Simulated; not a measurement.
**TiRh3: response to strain**

Aim: deform TiRh3 (equal xy, yz and zx engineering shear strains of +1 %) and compute stress, forces and field gradients with LAPW, PAW and all-electron datasets made for the crystal.

Computed with an electronic-structure code (DFT LDA, scalar-relativistic, unless a step's input says otherwise).

### Step 1. The system as given

The structure is cubic, space group Pm-3m (No. 221). The conventional cell has a = 3.822 Å, b = 3.822 Å, c = 3.822 Å, α = 90.00°, β = 90.00°, γ = 90.00°. Ti (site symmetry m-3m) has 12 Rh at 2.70 Å in its first shell of neighbours. Around Rh (site symmetry 4/mmm) lie 8 Rh at 2.70 Å and 4 Ti at 2.70 Å.

Coordinates:

```xyz
4
Lattice="3.8220 0.0000 0.0000 0.0000 3.8220 0.0000 0.0000 0.0000 3.8220" Properties=species:S:1:pos:R:3 pbc="T T T"
Ti    0.0000    0.0000    0.0000
Rh    0.0000    1.9110    1.9110
Rh    1.9110    0.0000    1.9110
Rh    1.9110    1.9110    0.0000
```

Atoms are numbered in the order of the input: Ti1, Rh2, Rh3, Rh4.

### Step 2. After the deformation

Space group Pm-3m before, R-3m after.

### Step 3. All-electron LAPW

input.yaml reads:

```yaml
crystal:
  lattice:
    - [3.822, 0.01911, 0.01911]
    - [0.01911, 3.822, 0.01911]
    - [0.01911, 0.01911, 3.822]
  atoms:
    - { symbol: Ti, position: [0.0, 0.0, 0.0] }
    - { symbol: Rh, position: [0.0, 0.5, 0.5] }
    - { symbol: Rh, position: [0.5, 0.0, 0.5] }
    - { symbol: Rh, position: [0.5, 0.5, 0.0] }
kpoints:
  mp_grid: { grid: [10, 10, 10] }
  band_path:
    path:
      - [0.0, 0.0, 0.0]
      - [0.5, 0.5, 0.5]
      - [0.5098274679, 0.4901725321, 0.5]
      - [0.5, -0.4901725321, 0.4901725321]
      - [0.5, 0.0, 0.0]
      - [0.0, 0.0, 0.0]
      - [0.4950862661, -0.4950862661, 0.0]
      - [0.5049137339, 0.0, 0.4950862661]
      - [0.5, 0.0, 0.5]
    npoints: 5
scf:
  occupations: { method: fermi_dirac, width: 0.03 }
hamiltonian:
  xc: lda
  pseudopotentials: { kind: all_electron, lapw: { basis_error: 0.001 } }
output:
  forces: true
  stress: true
  eigenvalues: true
```

Started as:

```sh
$ dft run input.yaml --threads 1 --pin off --max-ram 4096MiB --backend cpu --events-out ev --progress --plain --runs-dir out
```

The program printed, cut to the lines that bear on the results:

```text
LAPW: plane waves up to 8.519 Å⁻¹, error target 1.0e-3 eV per atom; small_component_spin mean_spin; Ti in spheres of 1.345 Å, 12 of its electrons in bands, Dirac shells []; Rh in spheres of 1.345 Å, 27 of its electrons in bands, Dirac shells []
[...]
Pseudopotentials: kind: all_electron
Pseudopotential: Ti, LAPW, valence charge 12, Koelling and Harmon's equation, gaussian nucleus
Pseudopotential: Rh, LAPW, valence charge 27, Koelling and Harmon's equation, gaussian nucleus
Functional definition: SPW92
[...]
Crystal: 4 atoms, lattice volume = 55.826 Å³
Basis set: ecut = 276.4838878942476 eV, 595 PW (Γ), exchange–correlation at level 2
Bands: 56, of which v1, the nominal top of the filled ones, is band 47 counted from 1 (46 counted from 0)
Symmetry: 12 space group operations
Space group: R-3m (ITA 166), of the structure as read, at distance tolerance 3.8e-5 Å
k-points: 116 of 1000
[...]
SCF iter   1: F=—  HF=-413378.845471 eV  |F-HF|=—  |Δ(HF+E_count)|=         —  Δρ=6.14e-2  dr2=3.59e0  ethr=3.85e-3  ⟨swp⟩=2.0  Hψ=42357  notcnv=0
[...]
the basis was enlarged: its passes take 766.2 KiB over the memory plan, 1 of 1 planned eigensolver slots
[...]
SCF iter  11: F=-413376.208309 eV  HF=-413376.208309 eV  |F-HF|=4.43e-8  |Δ(HF+E_count)|=   1.17e-7  Δρ=7.34e-6  dr2=3.59e-8  ethr=5.43e-10  ⟨swp⟩=2.0  Hψ=19227  notcnv=0
[...]
NSCF: frozen V_eff on 41 k-points
SCF converged after 11 iterations
Free energy (F): -413376.208309 eV
[...]
E sigma→0 (E₀):  -413376.202492 eV
Entropy (-TS):   -0.011634 eV (-2.908 meV/atom)
Fermi energy:    21.937478 eV
[...]
--- Forces (eV/Å), atoms counted from 1 ---
  atom   1  Ti    -0.00000000     0.00000000    -0.00000000
  atom   2  Rh     0.00000000     0.00000000    -0.00000000
  atom   3  Rh    -0.00000000     0.00000000     0.00000000
  atom   4  Rh    -0.00000000    -0.00000000     0.00000000
[...]
--- Stress (GPa, compression-positive) ---
      -10.179835      -1.742221      -1.742221
       -1.742221     -10.179835      -1.742221
       -1.742221      -1.742221     -10.179835
  P = ⅓ Tr σ = -10.1798 GPa (-101.798 kbar)
--- Band table (eV; the first three rows and the last of 116) ---
[...]
```

Run time: 2.8 min. Hardware: 1 thread of Arm Neoverse V1, shared host; peak memory 1.1 GiB.

Result: pressure -10.18 GPa; no gap.

### Step 4. PAW with frozen cores

input.yaml reads:

```yaml
crystal:
  lattice:
    - [3.822, 0.01911, 0.01911]
    - [0.01911, 3.822, 0.01911]
    - [0.01911, 0.01911, 3.822]
  atoms:
    - { symbol: Ti, position: [0.0, 0.0, 0.0] }
    - { symbol: Rh, position: [0.0, 0.5, 0.5] }
    - { symbol: Rh, position: [0.5, 0.0, 0.5] }
    - { symbol: Rh, position: [0.5, 0.5, 0.0] }
kpoints:
  mp_grid: { grid: [10, 10, 10] }
scf:
  occupations: { method: fermi_dirac, width: 0.03 }
hamiltonian:
  xc: lda
  pseudopotentials: { kind: paw }
output:
  forces: true
  stress: true
  eigenvalues: true
  efg: { contact_densities: true }
```

Started as:

```sh
$ dft run input.yaml --threads 1 --pin off --max-ram 4096MiB --backend cpu --events-out ev --progress --plain --runs-dir out
```

The program printed, cut to the lines that bear on the results:

```text
Rh: output.efg is read without spin–orbit coupling, which moves field gradients at and beside such atoms by some per cent and up to a factor of two; PAW files take it under magnetization.noncollinear and magnetization.spin_orbit
[...]
Pseudopotentials: kind: paw
Pseudopotential: Ti, paw, valence charge 12, recommended cutoff 420 eV (normal)
Pseudopotential: Rh, paw, valence charge 17, recommended cutoff 420 eV (normal)
[... 1 set-up line as earlier in the session ...]
[...]
Crystal: 4 atoms, lattice volume = 55.826 Å³
Basis set: ecut = 420 eV, 1075 PW (Γ)
Bands: 38, of which v1, the nominal top of the filled ones, is band 32 counted from 1 (31 counted from 0)
[... 2 set-up lines as earlier in the session ...]
k-points: 116 of 1000
[...]
--- Stress (GPa, compression-positive) ---
      -10.226592      -1.740129      -1.740129
       -1.740129     -10.226592      -1.740129
       -1.740129      -1.740129     -10.226592
  P = ⅓ Tr σ = -10.2266 GPa (-102.266 kbar)
--- PAW observables at the nuclei: V_zz in 10²¹ V/m², potentials from the cell's mean, atoms counted from 1 ---
  atom   1  Ti V_zz =    +0.279071   η = 0.0000   by run symmetry: allowed
            electrostatic potential = -2539.350369 V   contact ρ = 56425.613941 e/Å³
  atom   2  Rh V_zz =    -2.851831   η = 0.2739   by run symmetry: allowed
            electrostatic potential = -7027.818778 V   contact ρ = 786624.750965 e/Å³
  atom   3  Rh V_zz =    -2.851831   η = 0.2739   by run symmetry: allowed
            electrostatic potential = -7027.818778 V   contact ρ = 786624.750965 e/Å³
  atom   4  Rh V_zz =    -2.851831   η = 0.2739   by run symmetry: allowed
            electrostatic potential = -7027.818778 V   contact ρ = 786624.750965 e/Å³
--- Band table (eV; the first three rows and the last of 116) ---
[...]
```

Wall time 13 s (1 thread of Arm Neoverse V1, shared host); peak memory 0.49 GiB.

In short: pressure -10.23 GPa; no gap; Vzz Ti1 0.28 (η = 0.00), Rh2 -2.85 (η = 0.27) (10²¹ V/m²).

### Step 5. Datasets made for this crystal

input.yaml, as its differences from that of step 4:

```diff
@@ -16,3 +16,3 @@
   xc: lda
-  pseudopotentials: { kind: paw }
+  pseudopotentials: { kind: all_electron, datasets: crystal }
 output:
```

Started as:

```sh
$ dft run input.yaml --threads 1 --pin off --max-ram 4096MiB --backend cpu --events-out ev --progress --plain --runs-dir out
```

The program printed, cut to the lines that bear on the results:

```text
[...]
band count auto-derived: 25 (N_el = 31.0; filled up to band 16; 20 by the electrons, moments and atoms)
Rh: output.efg is read without spin–orbit coupling, which moves field gradients at and beside such atoms by some per cent and up to a factor of two; PAW files take it under magnetization.noncollinear and magnetization.spin_orbit
[...]
[... 1 set-up line as earlier in the session ...]
Pseudopotential: Ti, paw, valence charge 12, recommended cutoff 300 eV (normal), Koelling and Harmon's equation, gaussian nucleus
Pseudopotential: Rh, paw, valence charge 17, recommended cutoff 300 eV (normal), Koelling and Harmon's equation, gaussian nucleus
[... 1 set-up line as earlier in the session ...]
[...]
Crystal: 4 atoms, lattice volume = 55.826 Å³
Basis set: ecut = 300 eV, 655 PW (Γ)
Bands: 25, of which v1, the nominal top of the filled ones, is band 16 counted from 1 (15 counted from 0)
[...]
       -1.742270     -10.180537      -1.742270
       -1.742270      -1.742270     -10.180537
  P = ⅓ Tr σ = -10.1805 GPa (-101.805 kbar)
  It holds what live shells' own plane waves past their cutoff add
--- PAW observables at the nuclei: V_zz in 10²¹ V/m², potentials from the cell's mean, atoms counted from 1 ---
  atom   1  Ti V_zz =    +0.283891   η = 0.0000   by run symmetry: allowed
            electrostatic potential = -2536.272558 V   contact ρ = 56472.160973 e/Å³
  atom   2  Rh V_zz =    -2.926290   η = 0.2710   by run symmetry: allowed
            electrostatic potential = -7023.710458 V   contact ρ = 786636.882768 e/Å³
  atom   3  Rh V_zz =    -2.926290   η = 0.2710   by run symmetry: allowed
            electrostatic potential = -7023.710458 V   contact ρ = 786636.882759 e/Å³
  atom   4  Rh V_zz =    -2.926290   η = 0.2710   by run symmetry: allowed
            electrostatic potential = -7023.710458 V   contact ρ = 786636.882769 e/Å³
--- Band table (eV; the first three rows and the last of 116) ---
[... band rows left out ...]
[...]
```

Wall time 46 s (1 thread of Arm Neoverse V1, shared host); peak memory 1 GiB.

Result: pressure -10.18 GPa; no gap; Vzz Ti1 0.28 (η = 0.00), Rh2 -2.93 (η = 0.27) (10²¹ V/m²).

### Step 6. Stress and forces compared

Stress (GPa, compression positive):

```csv
method,xx,yy,zz,yz,xz,xy
LAPW,-10.18,-10.18,-10.18,-1.74,-1.74,-1.74
PAW,-10.23,-10.23,-10.23,-1.74,-1.74,-1.74
crystal datasets,-10.18,-10.18,-10.18,-1.74,-1.74,-1.74
```

| method | pressure (GPa) | Vzz Ti1 (10²¹ V/m²) | Vzz Rh2 (10²¹ V/m²) | SCF cycles, by the record's count |
| --- | --- | --- | --- | --- |
| LAPW | -10.18 | – | – | 11 |
| PAW | -10.23 | 0.28 | -2.85 | 6 |
| crystal datasets | -10.18 | 0.28 | -2.93 | 10 |

### Step 7. Results

```
                                 quantity                                                 value
                                 pressure  LAPW -10.18, PAW -10.23, crystal datasets -10.18 GPa
largest shear or deviatoric stress (LAPW)                                              1.74 GPa
```

In words: The largest part of the stress beyond the pressure is 1.74 GPa in size; the atoms are carried along and not relaxed. No run of the undeformed cell stands beside it, so pressure and stress hold what the given cell had before the change, as far as its symmetry allows. PAW: stress within 0.05 GPa of LAPW. Crystal datasets: stress within 0.01 GPa of LAPW.
